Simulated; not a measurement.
# Te3As2 (100): surface energy and levels, part 3 of 4

The task, for Te3As2: compute energy, relaxation and work function or band edges of the (100) face.

DFT PBEsol, scalar-relativistic, plane waves, PAW.

## (5) All atoms of the slab relaxed

The input, input.yaml:

```yaml
crystal:
  lattice:
    - [4.0254339195, 0.0, 0.0]
    - [0.0, 9.7419991939, 0.0]
    - [0.0, 0.0, 25.8147979663]
  atoms:
    - { symbol: As, position: [0.5, 0.4299089692, 0.2905310361] }
    - { symbol: Te, position: [0.5, 0.9427575932, 0.2948605843] }
    - { symbol: As, position: [0.0, 0.1104152716, 0.336851647] }
    - { symbol: Te, position: [0.0, 0.6254159214, 0.346582495] }
    - { symbol: Te, position: [0.5, 0.2970231229, 0.3810652738] }
    - { symbol: As, position: [0.5, 0.8120237726, 0.3907961218] }
    - { symbol: Te, position: [0.0, 0.979681451, 0.4327871845] }
    - { symbol: As, position: [0.0, 0.492530075, 0.4371167327] }
    - { symbol: Te, position: [0.5, 0.6414817435, 0.4839968737] }
    - { symbol: Te, position: [0.5, 0.2033963449, 0.5160031263] }
    - { symbol: As, position: [0.0, 0.3523480134, 0.5628832673] }
    - { symbol: Te, position: [0.0, 0.8651966374, 0.5672128155] }
    - { symbol: As, position: [0.5, 0.0328543159, 0.6092038782] }
    - { symbol: Te, position: [0.5, 0.5478549656, 0.6189347262] }
    - { symbol: Te, position: [0.0, 0.2194621671, 0.653417505] }
    - { symbol: As, position: [0.0, 0.7344628168, 0.663148353] }
    - { symbol: Te, position: [0.5, 0.9021204953, 0.7051394157] }
    - { symbol: As, position: [0.5, 0.4149691192, 0.7094689639] }
basis:
  ecutwfc: 420
kpoints:
  mp_grid: { grid: [9, 4, 1] }
hamiltonian:
  xc: pbesol
scf:
  occupations: { method: gaussian, width: 0.05 }
output:
  forces: true
  eigenvalues: true
  write_density: true
  write_potential: true
  elf: true
  volumetric_format: npy
relax:
  adjacent_minimum: "off"
  f_tol: 0.02
  max_steps: 60
efield:
  axis: 3
  dipole_correction: true
  ramp_width: 0.04
```

On the command line:

```
$ dft run input.yaml --threads 2 --pin off --max-ram 5120MiB --backend cpu --events-out ev --progress --plain --runs-dir out
```

The log of the run:

```text
Warning: RAYON_NUM_THREADS=2 ignored (pool sized by the plan → 2); use --threads N
Engine: dft, x86_64-unknown-linux-gnu
Pseudopotentials: kind: paw
Pseudopotential: As, paw, valence charge 15, recommended cutoff 420 eV (normal), As.paw
Pseudopotential: Te, paw, valence charge 16, recommended cutoff 420 eV (normal), Te.paw
Functional definition: PBEsol
  exchange = pbesol_x
  correlation = pbesol_c
Crystal: 18 atoms, lattice volume = 1012.347 Å³
Basis set: ecut = 420 eV, 19843 PW (Γ), exchange–correlation on 54×144×360 points (8 copies of the dense FFT grid, shifted against one another)
Bands: 168, of which v1, the nominal top of the filled ones, is band 140 counted from 1 (139 counted from 0)
Symmetry: 2 space group operations
k-points: 15 of 36 (time reversal used)
Non-local potential: As, projectors of the file, l = 0: 2, l = 1: 2, l = 2: 3, l = 3: 1
Non-local potential: Te, projectors of the file, l = 0: 2, l = 1: 2, l = 2: 2, l = 3: 2
PAW form: soft (Blöchl's): semilocal exchange-correlation on the pseudo side does not see the compensation charge
PAW frozen core: As, regenerated for the run's functional, and the local potential with it (the file was generated under x = pbe(κ = 0.804, μ = 0.2195149727645171), c = pbe(β = 0.06672455060314922))
PAW frozen core: Te, regenerated for the run's functional, and the local potential with it (the file was generated under x = pbe(κ = 0.804, μ = 0.2195149727645171), c = pbe(β = 0.06672455060314922))
PAW one-centre angular grid: As, 590 points (default); XC on 64 Gauss nodes
PAW one-centre angular grid: Te, 590 points (default); XC on 64 Gauss nodes
Initial density: superposition of atomic densities (neutral atoms: chi_scale 0, normalization atom), corrected by the library's trained network
Initial wavefunctions: pseudopotential atomic-orbital guess
Functional: x = pbesol(κ = 0.804, μ = 0.12345679012345678), c = pbesol(β = 0.046)
SCF iter   1: F=—  HF=-107515.956260 eV  |F-HF|=—  |Δ(HF+E_count)|=         —  Δρ=2.41e-3  dr2=4.28e-1  ethr=1.77e-3  p=-0.000 e·Å  D=-2.63e-11 V/Å  ΔV_dip=0.00 eV  dr2_dipole=1.18e-8  V_vac-E_F(+/−)=4.39/4.39 eV  ⟨swp⟩=7.3  Hψ=9965  notcnv=0  defer=114
efield: sawtooth ramp at fractional position 0.9800 (placed from the atoms, in the widest stretch of the axis that holds none; the zero of the levels goes with the place), width 0.0400; the density the first Hamiltonian is built on has a dipole p = -0.000 e·Å; the dipole correction subtracts the counter field D = -2.63e-11 V/Å, which shifts the + side's vacuum level by +0.00 eV against the − side's; the planar-averaged density in the ramp window peaks in size at 9.2e-6 e/Å³
preconditioner: auto → LDOS  [metal: Δε(μ)=0.033 eV  Ē_g=8.412 eV  σ=0.050 eV  W_gap=0.32  n_scr=198 (ndim 8)  ℏωp=11.7 eV  f_vac=0.485  D(μ)=9.35/eV (n_scr^D=30)  β→1.0]
SCF iter   2: F=—  HF=-107515.930511 eV  |F-HF|=—  |Δ(HF+E_count)|=   2.57e-2  Δρ=1.38e-3  dr2=8.07e-2  ethr=1.53e-4  p=0.000 e·Å  D=1.02e-5 V/Å  ΔV_dip=-0.00 eV  dr2_dipole=4.43e-8  V_vac-E_F(+/−)=4.48/4.48 eV  ⟨swp⟩=2.3  Hψ=3363  notcnv=0  defer=304
SCF iter   3: F=—  HF=-107515.926500 eV  |F-HF|=—  |Δ(HF+E_count)|=   4.01e-3  Δρ=1.02e-3  dr2=1.22e-1  ethr=2.88e-5  p=0.000 e·Å  D=2.93e-6 V/Å  ΔV_dip=-0.00 eV  dr2_dipole=1.56e-8  V_vac-E_F(+/−)=4.40/4.40 eV  ⟨swp⟩=2.0  Hψ=3532  notcnv=0  defer=304
SCF iter   4: F=—  HF=-107515.916546 eV  |F-HF|=—  |Δ(HF+E_count)|=   9.95e-3  Δρ=3.03e-4  dr2=6.35e-3  ethr=2.88e-5  p=0.000 e·Å  D=3.04e-6 V/Å  ΔV_dip=-0.00 eV  dr2_dipole=4.13e-9  V_vac-E_F(+/−)=4.45/4.45 eV  ⟨swp⟩=2.0  Hψ=2730  notcnv=0  defer=304
SCF iter   5: F=—  HF=-107515.916225 eV  |F-HF|=—  |Δ(HF+E_count)|=   3.21e-4  Δρ=1.44e-4  dr2=1.52e-3  ethr=2.27e-6  p=-0.000 e·Å  D=-5.68e-7 V/Å  ΔV_dip=0.00 eV  dr2_dipole=3.56e-9  V_vac-E_F(+/−)=4.45/4.45 eV  ⟨swp⟩=2.0  Hψ=2914  notcnv=0  defer=304
SCF iter   6: F=—  HF=-107515.916121 eV  |F-HF|=—  |Δ(HF+E_count)|=   1.05e-4  Δρ=5.75e-5  dr2=7.26e-5  ethr=5.43e-7  p=0.000 e·Å  D=1.03e-6 V/Å  ΔV_dip=-0.00 eV  dr2_dipole=2.69e-9  V_vac-E_F(+/−)=4.45/4.45 eV  ⟨swp⟩=2.0  Hψ=2720  notcnv=0  defer=304
SCF iter   7: F=-107515.916131 eV  HF=-107515.916132 eV  |F-HF|=8.09e-7  |Δ(HF+E_count)|=   1.10e-5  Δρ=1.90e-5  dr2=5.96e-6  ethr=3.57e-9  p=-0.000 e·Å  D=-5.62e-7 V/Å  ΔV_dip=0.00 eV  dr2_dipole=1.87e-10  V_vac-E_F(+/−)=4.45/4.45 eV  ⟨swp⟩=20.3  Hψ=23844  notcnv=0
SCF 1 converged in 7 iterations: F = -107515.916131 eV  dr2 = 5.96e-6
relax step   1: F+E_penalty+E_count = -107515.91613074 eV  Δ(F+E_penalty+E_count) = +0.000e0 eV  max|allowed force component| = 1.312e0 eV/Å  Δτ_max = 0.0000 Å  (7 SCF iters, dr2 threshold 1.00e-5 eV, accepted)
[... from here on, the SCF cycles and remarks between the steps are left out ...]
relax step   2: F+E_penalty+E_count = -107516.31294355 eV  Δ(F+E_penalty+E_count) = -3.968e-1 eV  max|allowed force component| = 3.812e-1 eV/Å  Δτ_max = 0.1945 Å  (6 SCF iters, dr2 threshold 1.00e-4 eV, accepted)
relax step   3: F+E_penalty+E_count = -107516.42053704 eV  Δ(F+E_penalty+E_count) = -1.076e-1 eV  max|allowed force component| = 1.795e-1 eV/Å  Δτ_max = 0.1940 Å  (6 SCF iters, dr2 threshold 9.08e-6 eV, accepted)
relax step   4: F+E_penalty+E_count = -107516.46134392 eV  Δ(F+E_penalty+E_count) = -4.081e-2 eV  max|allowed force component| = 1.639e-1 eV/Å  Δτ_max = 0.1040 Å  (7 SCF iters, dr2 threshold 2.72e-6 eV, accepted)
relax step   5: F+E_penalty+E_count = -107516.48857320 eV  Δ(F+E_penalty+E_count) = -2.723e-2 eV  max|allowed force component| = 1.336e-1 eV/Å  Δτ_max = 0.0704 Å  (7 SCF iters, dr2 threshold 5.96e-6 eV, accepted)
relax step   6: F+E_penalty+E_count = -107516.60782999 eV  Δ(F+E_penalty+E_count) = -1.193e-1 eV  max|allowed force component| = 5.376e-1 eV/Å  Δτ_max = 0.1927 Å  (9 SCF iters, dr2 threshold 1.19e-5 eV, accepted)
relax step   7: F+E_penalty+E_count = -107516.84379447 eV  Δ(F+E_penalty+E_count) = -2.360e-1 eV  max|allowed force component| = 4.711e-1 eV/Å  Δτ_max = 0.1905 Å  (6 SCF iters, dr2 threshold 1.00e-4 eV, accepted)
relax step   8: F+E_penalty+E_count = -107517.01211537 eV  Δ(F+E_penalty+E_count) = -1.683e-1 eV  max|allowed force component| = 1.715e-1 eV/Å  Δτ_max = 0.1994 Å  (5 SCF iters, dr2 threshold 1.00e-4 eV, accepted)
relax step   9: F+E_penalty+E_count = -107517.09398641 eV  Δ(F+E_penalty+E_count) = -8.187e-2 eV  max|allowed force component| = 1.570e-1 eV/Å  Δτ_max = 0.1929 Å  (7 SCF iters, dr2 threshold 3.90e-6 eV, accepted)
relax step  10: F+E_penalty+E_count = -107517.14591991 eV  Δ(F+E_penalty+E_count) = -5.193e-2 eV  max|allowed force component| = 1.826e-1 eV/Å  Δτ_max = 0.1724 Å  (9 SCF iters, dr2 threshold 3.27e-6 eV, accepted)
relax step  11: F+E_penalty+E_count = -107517.17243598 eV  Δ(F+E_penalty+E_count) = -2.652e-2 eV  max|allowed force component| = 7.515e-2 eV/Å  Δτ_max = 0.1020 Å  (5 SCF iters, dr2 threshold 2.79e-5 eV, accepted)
relax step  12: F+E_penalty+E_count = -107517.18206039 eV  Δ(F+E_penalty+E_count) = -9.624e-3 eV  max|allowed force component| = 4.960e-2 eV/Å  Δτ_max = 0.0577 Å  (7 SCF iters, dr2 threshold 9.57e-7 eV, accepted)
relax step  13: F+E_penalty+E_count = -107517.18426639 eV  Δ(F+E_penalty+E_count) = -2.206e-3 eV  max|allowed force component| = 3.846e-2 eV/Å  Δτ_max = 0.0364 Å  (7 SCF iters, dr2 threshold 4.17e-7 eV, accepted)
relax step  14: F+E_penalty+E_count = -107517.18467425 eV  Δ(F+E_penalty+E_count) = -4.079e-4 eV  max|allowed force component| = 1.378e-2 eV/Å  Δτ_max = 0.0128 Å  (5 SCF iters, dr2 threshold 6.44e-7 eV, accepted)
relax step  15: F+E_penalty+E_count = -107517.18467446 eV  Δ(F+E_penalty+E_count) = -2.195e-7 eV  max|allowed force component| = 1.375e-2 eV/Å  Δτ_max = 0.0000 Å  (2 SCF iters, accepted)
WARN: The output density's exchange-correlation potential varies sharply where the density is thin. Do not read a vacuum level from v_tot or v_xc, or from such a field of the output density. On a cell that repeats whose density bears no net charge and no dipole along the vacuum's axis use v_es (v_loc + v_h of the components); under efield.dipole_correction with no amplitude use v_es + v_field, which holds any external_charges[].barrier, or the levels of the report's work_function block, which leave it out; under a non-zero efield.amplitude the vacuum is tilted and has no level; on a cell that repeats and bears such a dipole with no correction it is tilted too, and efield.dipole_correction with no amplitude gives each side of its ramp a level where efield: is served; in a cell that repeats whose density bears a net charge (total_charge, or a fill off its count) it is curved and has none; of a slab under crystal.periodic whose density bears no net charge use v_es, which has a level on each side, short of where the two are joined; of another it falls or rises all the way out and has none; of a slab beside external_charges read slab_vacuum_level instead, which it has where they leave it neutral. The grid or the basis barely resolves most such structure, and the values can differ between equally converged runs; as a rule a tighter scf.convergence.dr2_threshold does not remove it. Where the density itself ripples (under the LDA too) a higher basis.ecutwfc lessens it. The files hold the spikes' plane waves up to the density's cutoff. Files: v_tot_of_output_density and the like, and their columns of v_z.tsv (output.write_potential); v_xc_of_output_density and the like, and their columns of v_comp_z.tsv (output.write_potential_components). Measured: with its Gaussian average of σ = 0.25 Å subtracted twice, the exchange-correlation potential is over 0.1 eV at 4 of the grid points where the equally averaged density (valence and model cores) is under 1e-3 e/Å³, and 0.124 eV at the most among them, at an averaged density of 6.4e-9 e/Å³. See output.write_potential in the manual, Limitations
SCF converged after 2 iterations
Free energy (F): -107517.184674 eV
Harris-Foulkes:  -107517.184675 eV  (|F-HF|=6.00e-8)
Internal energy: -107517.174764 eV  (E = F + TS)
E sigma→0 (E₀):  -107517.179719 eV
Entropy (-TS):   -0.009911 eV (-0.551 meV/atom)
Fermi energy:    2.571958 eV
Dipole field:    D = 0.000004 V/Å  (p = 0.000021 e·Å, saw-weighted, corrected)
Work function:   Φ+ = 4.4367 eV   Φ− = 4.4368 eV
Levels:          The Fermi level and band energies are counted from a zero that moves with the ramp; work functions are not
--- Per-component energies (eV) ---
  E_band       = -6524.107363
  E_kinetic    = 2621.561530
  E_local      = -244841.414190  (includes V_loc(G=0)·N_el)
  E_nonlocal   = -8428.387447
  E_hartree    = 123866.373325
  E_xc         = -1860.064633
  E_vxc        = -1670.314205  (∫ρ·V_xc dr)
  E_paw        = -60181.267377  (= ΣΔE_a)
  E_vpaw       = -1938.314572  (= ΣTr[D̂ρ^β])
  E_aug_tail   = -0.001744  (compensation charges beyond the density's cutoff)
  E_efield     = 0.000000  (sawtooth field / dipole correction)
  E_vefield    = 0.000000  (∫n·V_field dr)
  E_ewald      = 81294.546190
  E_core_change = 11.479581  (= ΣΔE_core)
  E_smearing   = -0.009911  (= −TS)
  E_closure    = -0.000000  (closes the sum)
  Σ components = -107517.184674   (vs F -107517.184674, Δ=0.00e0)
--- Forces (eV/Å), atoms counted from 1 ---
  atom   1  As     0.00000000     0.00694510     0.00192103
  atom   2  Te     0.00000000    -0.00443883     0.00883913
  atom   3  As     0.00000000     0.01374990    -0.00269338
  atom   4  Te     0.00000000    -0.00516543     0.00132155
  atom   5  Te     0.00000000     0.00005884    -0.00061374
  atom   6  As     0.00000000    -0.00386455    -0.00770785
  atom   7  Te     0.00000000     0.00642977    -0.00064983
  atom   8  As     0.00000000    -0.00070676    -0.01322273
  atom   9  Te     0.00000000    -0.00856380     0.01126161
  atom  10  Te     0.00000000     0.00855332    -0.01126828
  atom  11  As     0.00000000     0.00071080     0.01322583
  atom  12  Te     0.00000000    -0.00641966     0.00063045
  atom  13  As     0.00000000     0.00384603     0.00771329
  atom  14  Te     0.00000000    -0.00006405     0.00060945
  atom  15  Te     0.00000000     0.00516530    -0.00131801
  atom  16  As     0.00000000    -0.01373250     0.00269603
  atom  17  Te     0.00000000     0.00443903    -0.00881871
  atom  18  As     0.00000000    -0.00694209    -0.00192589
  max |Σ_I F_I| component: 4.06e-7 eV/Å
--- Band table (eV; the first three rows and the last of 15) ---
  k-point 0: bands = ["-35.0424", "-35.0411", "-35.0368", "-35.0363", "-35.0287", "-35.0286", "-35.0130", "-35.0127", "-35.0117", "-35.0107", "-34.7182", "-34.7182", "-34.7114", "-34.7114", "-34.6948", "-34.6947", "-34.6645", "-34.6644", "-34.6622", "-34.6621", "-34.6601", "-34.6600", "-34.6463", "-34.6462", "-34.6158", "-34.6156", "-34.6144", "-34.6143", "-34.5999", "-34.5999", "-34.5787", "-34.5787", "-34.5770", "-34.5770", "-34.5344", "-34.5344", "-34.5143", "-34.5143", "-34.4680", "-34.4680", "-34.4662", "-34.4662", "-34.4650", "-34.4650", "-34.4462", "-34.4462", "-34.4230", "-34.4230", "-34.4169", "-34.4169", "-33.9664", "-33.9664", "-33.9662", "-33.9662", "-33.9492", "-33.9492", "-33.9455", "-33.9455", "-33.9401", "-33.9401", "-33.9362", "-33.9362", "-33.9284", "-33.9284", "-33.9156", "-33.9156", "-33.9102", "-33.9102", "-33.9013", "-33.9013", "-33.8047", "-33.8047", "-33.8029", "-33.8029", "-33.7994", "-33.7984", "-33.7982", "-33.7971", "-33.7883", "-33.7735", "-33.7705", "-33.7594", "-33.7594", "-33.7560", "-33.7560", "-33.7528", "-33.7506", "-33.7418", "-33.7418", "-33.7220", "-11.8147", "-11.6148", "-10.8949", "-10.6461", "-10.5502", "-10.2953", "-10.1399", "-9.7291", "-9.2954", "-9.0678", "-7.7778", "-7.7289", "-7.3334", "-6.8405", "-6.6959", "-6.6065", "-6.0902", "-5.3636", "-3.1271", "-2.6440", "-2.1105", "-1.9552", "-1.6316", "-1.5463", "-1.4520", "-1.3621", "-0.8290", "-0.7651", "-0.5493", "-0.3511", "-0.3488", "-0.3479", "-0.1847", "-0.1727", "-0.1195", "-0.0982", "0.1097", "0.1740", "0.2351", "0.5179", "0.7004", "0.8908", "0.9499", "1.1992", "1.3116", "1.3871", "1.6191", "1.6858", "1.7138", "2.0318", "2.5237", "2.8584", "3.1362", "3.1656", "3.4114", "3.6041", "3.8504", "3.8821", "4.0095", "4.0748", "4.0981", "4.2202", "4.4799", "4.5004", "4.6459", "4.6730", "4.9039", "5.0843", "5.3071", "5.3114", "5.5282", "6.0982", "6.1596", "6.3306", "6.5180", "6.8427", "7.3680", "7.5751"]
[... 3 lines left out ...]
--- Relaxed structure (15 steps of the walk, 15 accepted, 0 SCFs on fresh bases) ---
  F+E_penalty+E_count = -107517.18467446 eV   max|allowed force component| = 1.375e-2 eV/Å
  atoms:
    - { symbol: As, position: [0.5, 0.43095471812943664, 0.31586929430763305] }
    - { symbol: Te, position: [0.5, 0.9972380829191061, 0.2913861251725332] }
    - { symbol: As, position: [0.0, 0.13960326377252164, 0.34127375341160343] }
    - { symbol: Te, position: [0.0, 0.6149528946985999, 0.32865042038128855] }
    - { symbol: Te, position: [0.5, 0.2983781453745655, 0.4045081287323171] }
    - { symbol: As, position: [0.5, 0.8190707445807429, 0.3774084048245253] }
    - { symbol: Te, position: [0.0, 0.963411854603175, 0.42610698167749256] }
    - { symbol: As, position: [0.0, 0.4860154274516366, 0.4554192042104821] }
    - { symbol: Te, position: [0.5, 0.6780743882120958, 0.4775397125962051] }
    - { symbol: Te, position: [0.5, 0.16680400996098796, 0.5224602970582041] }
    - { symbol: As, position: [0.0, 0.35886287264744055, 0.5445807441517295] }
    - { symbol: Te, position: [0.0, 0.8814660176205713, 0.5738932131568525] }
    - { symbol: As, position: [0.5, 0.02580766235302006, 0.6225915893480612] }
    - { symbol: Te, position: [0.5, 0.5464999381873321, 0.5954918629985685] }
    - { symbol: Te, position: [0.0, 0.229925231484466, 0.6713495397442197] }
    - { symbol: As, position: [0.0, 0.7052743356492439, 0.6587263045187777] }
    - { symbol: Te, position: [0.5, 0.8476398611322342, 0.7086137027650931] }
    - { symbol: As, position: [0.5, 0.41392334722282326, 0.6841307209444131] }
```

It took 22 min on 2 threads of Intel Xeon 6975P-C (Granite Rapids), shared host; peak memory 3.2 GiB.

Relaxation path:

| step | energy from step 1 (eV/cell) | largest force component (eV/Å) |
| --- | --- | --- |
| 1 | 0.0000 | 1.3121 |
| 2 | -0.3968 | 0.3812 |
| 3 | -0.5044 | 0.1795 |
| 4 | -0.5452 | 0.1639 |
| 5 | -0.5724 | 0.1336 |
| 6 | -0.6917 | 0.5376 |
| 7 | -0.9277 | 0.4711 |
| 8 | -1.0960 | 0.1715 |
| 9 | -1.1779 | 0.1570 |
| 10 | -1.2298 | 0.1826 |
| 11 | -1.2563 | 0.0751 |
| 12 | -1.2659 | 0.0496 |
| 13 | -1.2681 | 0.0385 |
| 14 | -1.2685 | 0.0138 |
| 15 | -1.2685 | 0.0138 |

Step 1 is the start.

This gives work function 4.44 eV.

Plane-averaged electrostatic potential energy of an electron across the slab, counted from the Fermi level:

z (Å), V (eV) and a bar:
```
     1.72       4.44 ##############################
     2.29       4.44 ##############################
     2.58       4.44 ##############################
     3.16       4.44 ##############################
     3.44       4.44 ##############################
     4.02       4.44 ##############################
     4.59       4.43 ##############################
     4.88       4.42 ##############################
     5.45       4.37 ##############################
     5.74       4.29 #############################
     6.31       3.71 ###########################
     6.88       1.65 ###################
     7.17       1.19 #################
     7.74      -1.76 ######
     8.03      -3.20 
     8.60      -2.30 ####
     8.89      -2.80 ##
     9.47      -2.28 ####
    10.04      -1.59 ######
    10.33      -1.50 #######
    10.90      -1.07 ########
    11.19      -2.02 #####
    11.76      -2.33 ###
    12.33      -0.12 ############
    12.62      -0.65 ##########
    13.19      -0.65 ##########
    13.48      -0.12 ############
    14.05      -2.33 ###
    14.63      -2.02 #####
    14.92      -1.07 ########
    15.49      -1.50 #######
    15.78      -1.59 ######
    16.35      -2.28 ####
    16.92      -2.80 ##
    17.21      -2.30 ####
    17.78      -3.20 
    18.07      -1.76 ######
    18.64       1.19 #################
    18.93       1.65 ###################
    19.50       3.71 ###########################
    20.08       4.29 #############################
    20.37       4.37 ##############################
    20.94       4.42 ##############################
    21.23       4.43 ##############################
    21.80       4.44 ##############################
    22.37       4.44 ##############################
    22.66       4.44 ##############################
    23.23       4.44 ##############################
    23.52       4.44 ##############################
    24.09       4.44 ##############################
```

Density in a lattice plane of the grid's cell (edges 9.74 and 25.81 Å, at 0.500 of the third edge), which holds As and Te.

Ten even steps from '0' (0.00 e/Å³) to '9' (15.60 e/Å³):
```
0000000000
0000000000
0000000000
0000000000
0000000000
0000500033
0000000000
1000043000
0000000000
0010000200
0000000100
0009000010
0000000000
9000300000
0000000000
0000000000
0000000000
0000000000
0000000000
0000000000
```
Columns run along the first of these edges and rows up along the second, over one cell in 10 and 20 even steps from the bottom left corner. Atoms in the plane (fractional): As at (0.43, 0.32), Te at (1.00, 0.29), Te at (0.30, 0.40), As at (0.82, 0.38), Te at (0.68, 0.48), Te at (0.17, 0.52), As at (0.03, 0.62), Te at (0.55, 0.60), Te at (0.85, 0.71), As at (0.41, 0.68).

ELF in the same plane.

Ten even steps from ' ' (0.00) to '@' (0.79):
```
                    
                    
                    
..            ..----
##      ####  ##%%@@
**    **++@@..**..::
##%%..==####--..==++
**%%..  ++..::**  ==
::**++==..##++..    
==**==++  ..**--%%  
  ..--**++..**==**  
....##  **    ****##
==..::++%%**..++%%##
  **..%%**##::  ..**
%%@@..::%%--    ::@@
==::              ::
                    
                    
                    
                    
```
Columns run along the first of these edges and rows up along the second, over one cell in 10 and 20 even steps from the bottom left corner. Atoms in the plane (fractional): As at (0.43, 0.32), Te at (1.00, 0.29), Te at (0.30, 0.40), As at (0.82, 0.38), Te at (0.68, 0.48), Te at (0.17, 0.52), As at (0.03, 0.62), Te at (0.55, 0.60), Te at (0.85, 0.71), As at (0.41, 0.68).

Both are smooth fields of the valence electrons: close to the nuclei they are not physical.

The highest ELF values outside the cores: 0.88 beside Te, off the lines to its neighbours, 1.5 Å from Te; 0.87 beside As, off the lines to its neighbours, 1.3 Å from As; 0.72 on the As–As line, 1.3 Å from As.

(Part 3 of 4 ends here.)
